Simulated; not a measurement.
# MoH₄O₅: trial inputs and their diagnosis

3 inputs were typed for MoH₄O₅. Each is run as it stands; the log then has to tell whether the result can be used.

Computed with an electronic-structure code, Gaussian basis. Level: the settings change from run to run.

## (1) The molecule

The structure was relaxed beforehand with PBE0-D4 in a triple-zeta def2 set. Mo takes a core potential in def2 sets; no spin-orbit term is included.

SMILES `[O]=[Mo]([OH])([OH])([OH])[OH]`, 10 atoms, charge 0, spin multiplicity 1.

Atoms are counted from 1 here; the program's logs count them from 0.

Bond lengths: O1–Mo2 1.660 Å, Mo2–O3 1.880 Å, Mo2–O4 1.910 Å, Mo2–O5 1.879 Å, Mo2–O6 1.916 Å, O3–H7 0.961 Å, O4–H8 0.961 Å, O5–H9 0.961 Å, O6–H10 0.961 Å. Angles: O1–Mo2–O3 99.9°, O1–Mo2–O4 114.5°, O1–Mo2–O5 99.9°, O1–Mo2–O6 114.9°, O3–Mo2–O4 87.9°, O3–Mo2–O5 160.2°, O3–Mo2–O6 83.5°, O4–Mo2–O5 84.7°, O4–Mo2–O6 130.6°, O5–Mo2–O6 87.3°, Mo2–O3–H7 122.4°, Mo2–O4–H8 115.2°, Mo2–O5–H9 122.8°, Mo2–O6–H10 114.9°.

## (2) Try 1

Contents of in.yaml:

```yaml
crystal:
  periodic: [false, false, false]
  atoms:
    - {symbol: O, position_ang: [0.174794, -0.434192, 2.071667]}
    - {symbol: Mo, position_ang: [0.036733, -0.106119, 0.450603]}
    - {symbol: O, position_ang: [1.426483, -1.181435, -0.216795]}
    - {symbol: O, position_ang: [-1.190742, -1.232467, -0.483957]}
    - {symbol: O, position_ang: [-1.387519, 1.119457, 0.489501]}
    - {symbol: O, position_ang: [1.137492, 1.329687, -0.179219]}
    - {symbol: H, position_ang: [1.780405, -1.073363, -1.104218]}
    - {symbol: H, position_ang: [-0.851240, -2.099475, -0.722731]}
    - {symbol: H, position_ang: [-1.840422, 1.416989, -0.304695]}
    - {symbol: H, position_ang: [0.797217, 2.209917, 0.002844]}
basis:
  gaussian: {orbitals: ANO-RCC-VTZP}
hamiltonian: {xc: {name: M06-2X}}
scf: {lower_state_search: off}
```

Started as:

```console
$ dft run in.yaml --threads 4 --pin off --events-out ev --progress --plain --max-ram 11315MiB
```

The program printed:

```text
Error: YAML parse error: error: line 16 column 19: hamiltonian.xc: no functional is named "M06-2X"; the names, which are not case-sensitive, are SVWN5, SPW92, PBE, PBE0, PBEsol, revPBE, revPBE0, RPBE, rPW86-PBE, HSE06, wPBEh, LC-wPBE, HISS, HF, BLYP, B3LYP, B3LYP5, BHLYP, CAM-B3LYP, r2SCAN, r2SCANh, r2SCAN0, r2SCAN50, B97, wB97, wB97X, wB97X-V, B97M-V, wB97M-V, B2PLYP, B2GP-PLYP, PBE0-DH, PBE-QIDH
  --> <input>:16:19
   |
14 | basis:
15 |   gaussian: {orbitals: ANO-RCC-VTZP}
16 | hamiltonian: {xc: {name: M06-2X}}
   |                   ^ hamiltonian.xc: no functional is named "M06-2X"; the names, which are not case-sensitive, are SVWN5, SPW92, PBE, PBE0, PBEsol, revPBE, revPBE0, RPBE, rPW86-PBE, HSE06, wPBEh, LC-wPBE, HISS, HF, BLYP, B3LYP, B3LYP5, BHLYP, CAM-B3LYP, r2SCAN, r2SCANh, r2SCAN0, r2SCAN50, B97, wB97, wB97X, wB97X-V, B97M-V, wB97M-V, B2PLYP, B2GP-PLYP, PBE0-DH, PBE-QIDH
17 | scf: {lower_state_search: off}
   |
```

Run time: 0.05 s. Hardware: 4 threads of AMD EPYC 9R45, shared host.

What is wrong: The program refused the input. The method's name isn't one that the program takes here. Fix: name a functional that the program knows.

## (3) Try 2

Contents of in.yaml:

```yaml
crystal:
  periodic: [false, false, false]
  atoms:
    - {symbol: O, position_ang: [0.174794, -0.434192, 2.071667]}
    - {symbol: Mo, position_ang: [0.036733, -0.106119, 0.450603]}
    - {symbol: O, position_ang: [1.426483, -1.181435, -0.216795]}
    - {symbol: O, position_ang: [-1.190742, -1.232467, -0.483957]}
    - {symbol: D, position_ang: [-1.387519, 1.119457, 0.489501]}
    - {symbol: O, position_ang: [1.137492, 1.329687, -0.179219]}
    - {symbol: H, position_ang: [1.780405, -1.073363, -1.104218]}
    - {symbol: H, position_ang: [-0.851240, -2.099475, -0.722731]}
    - {symbol: H, position_ang: [-1.840422, 1.416989, -0.304695]}
    - {symbol: H, position_ang: [0.797217, 2.209917, 0.002844]}
basis:
  gaussian: {orbitals: ANO-RCC-VTZP}
hamiltonian: {xc: {name: B3LYP5}}
accuracy: high
```

Launched as before.

The program printed:

```text
Error: YAML parse error: error: line 8 column 16: `D` is not an element symbol (H … Og, case-exact)
  --> <input>:8:16
   |
 6 |     - {symbol: O, position_ang: [1.426483, -1.181435, -0.216795]}
 7 |     - {symbol: O, position_ang: [-1.190742, -1.232467, -0.483957]}
 8 |     - {symbol: D, position_ang: [-1.387519, 1.119457, 0.489501]}
   |                ^ `D` is not an element symbol (H … Og, case-exact)
 9 |     - {symbol: O, position_ang: [1.137492, 1.329687, -0.179219]}
10 |     - {symbol: H, position_ang: [1.780405, -1.073363, -1.104218]}
   |
```

Wall time 0.05 s (4 threads of AMD EPYC 9R45, shared host).

**Diagnosis.** Refused before any calculation. An element symbol is wrong. Cure: correct the symbol.

## (4) Try 3

Contents of in.yaml:

```yaml
crystal:
  periodic: [false, false, false]
  atoms:
    - {symbol: O, position_ang: [0.299406, -0.509566, 2.140373]}
    - {symbol: Mo, position_ang: [0.123115, -0.166030, 0.468015]}
    - {symbol: O, position_ang: [1.408594, -1.075852, -0.390981]}
    - {symbol: O, position_ang: [-1.263206, -1.035802, -0.496781]}
    - {symbol: O, position_ang: [-1.481497, 1.103284, 0.508152]}
    - {symbol: O, position_ang: [1.270619, 1.332669, -0.205263]}
    - {symbol: H, position_ang: [1.751879, -1.131065, -1.028154]}
    - {symbol: H, position_ang: [-0.790731, -2.118096, -0.932896]}
    - {symbol: H, position_ang: [-1.694709, 1.395966, -0.175833]}
    - {symbol: H, position_ang: [0.732392, 2.132787, 0.016794]}
basis:
  gaussian: {orbitals: def2-SVP}
hamiltonian: {xc: {name: wB97M-V}, pseudopotentials: {relativity: scalar}}
relax: {f_tol: 0.0001, max_steps: 2}
```

The command is unchanged.

The program printed:

```text
Functional definition: wB97M-V
  name "wB97M-V"
  cite "Mardirossian & Head-Gordon, J. Chem. Phys. 144, 214110 (2016) doi:10.1063/1.4952647"
  cite "Becke, J. Chem. Phys. 107, 8554 (1997) doi:10.1063/1.475007"
  cite "Vydrov & Van Voorhis, J. Chem. Phys. 133, 244103 (2010) doi:10.1063/1.3521275"
  # Of w^i u^j: cxij and so on, Table III.
  parameter omega = 0.3/bohr
  parameter cx = 0.15
  parameter cx01 = 1.007
  parameter cx10 = 0.259
  parameter css00 = 0.443
  parameter css04 = -1.437
  parameter css10 = -4.535
  parameter css20 = -3.390
  parameter css43 = 4.278
  parameter cos00 = 1.000
  parameter cos10 = 1.358
  parameter cos20 = 2.924
  parameter cos21 = -8.812
  parameter cos60 = -1.390
  parameter cos61 = 9.142
  parameter b = 6.0
  parameter c = 0.01
  gx(w, u) = 1 - cx + cx01*u + cx10*w
  gss(w, u) = css00 + css04*u^4 + css10*w + css20*w^2 + css43*w^4*u^3
  gos(w, u) = cos00 + cos10*w + (cos20 + cos21*u)*w^2 + (cos60 + cos61*u)*w^6
  exchange = spin_sum(e_x_unif_sr(omega)*gx(b97_w, b97_u_x)) + cx*exact_x_sr(omega) + exact_x_lr(omega)
  correlation = spin_sum(e_c_pw_mod_same_spin*gss(b97_w, b97_u_same))
      + integral(e_c_pw_mod_opposite_spin*gos(b97_w_opposite, b97_u_opposite)) + vv10(b, c)
1285 factors; integrals over basis functions are off by at most 2.3e-4 eV
330 factors; integrals over basis functions are off by at most 5.2e-7 eV
mean field evaluation 1: about -12121.9695 eV, gradient 1.1e2 eV
mean field evaluation 2: about -11989.7626 eV, gradient 2.8e2 eV
mean field evaluation 4: about -12145.7010 eV, gradient 1.8e1 eV
mean field evaluation 8: about -12146.2858 eV, gradient 2.6e-1 eV
mean field evaluation 16: about -12146.3383 eV, gradient 1.6e-3 eV
mean field -12146.33828330 eV, -446.3696988275 hartree, gradient 3.4e-5 eV, S^2 0.000000; 0 other end points of the search recorded, 0 dependent functions left out
the calculation of the forces begins
reference -12146.33837313 eV, -446.3697021287 hartree; 29, 29 occupied and 92, 92 virtual orbitals, 1285 factors
relax step   1: F+E_penalty+E_count = -12146.33828330 eV  Δ(F+E_penalty+E_count) = +0.000e0 eV  max|allowed force component| = 2.746e1 eV/Å  Δτ_max = 0.0000 Å  (39 SCF iters, accepted)
these checks for a lower state are left out or cut short: starts, cluster_reference, orbital_swaps, neighbouring_geometries, increment
1285 factors; integrals over basis functions are off by at most 5.6e-4 eV
330 factors; integrals over basis functions are off by at most 4.9e-7 eV
mean field -12152.52507271 eV, -446.5970591446 hartree, gradient 1.1e-5 eV, S^2 0.000000; 0 other end points of the search recorded, 0 dependent functions left out
the calculation of the forces begins
reference -12152.52516150 eV, -446.5970624077 hartree; 29, 29 occupied and 92, 92 virtual orbitals, 1285 factors
relax step   2: F+E_penalty+E_count = -12152.52507271 eV  Δ(F+E_penalty+E_count) = -6.187e0 eV  max|allowed force component| = 2.877e0 eV/Å  Δτ_max = 0.1977 Å  (46 SCF iters, accepted)
Error: geometry relaxation did not converge after 2 steps: max|allowed force component| = 2.88e0 eV/Å (threshold 1.0e-4). Raise `relax.max_steps` over both its present limit and 2, loosen `relax.f_tol`, or start from a geometry closer to equilibrium. Where this run's directory can be resumed (`checkpoint.write`), a resume goes on for up to `relax.max_steps` more
```

Wall time 5.5 s (4 threads of AMD EPYC 9R45, shared host); peak memory 0.49 GiB.

What is wrong: It stopped unconverged. The relaxation is allowed too few steps for its threshold. The start was also shaken off the relaxed geometry, so there is far to go. To mend it, raise relax.max_steps.

## (5) Summary

```csv
try,level,ended,cause,time
1,M06-2X/ANO-RCC-VTZP,refused,the method's name isn't one that the program takes here,0.05 s
2,B3LYP5/ANO-RCC-VTZP,refused,an element symbol is wrong,0.05 s
3,wB97M-V/def2-SVP,not converged,the relaxation is allowed too few steps for its threshold,5.5 s
```

2 refused, 1 not converged. A refusal costs next to no computing time.
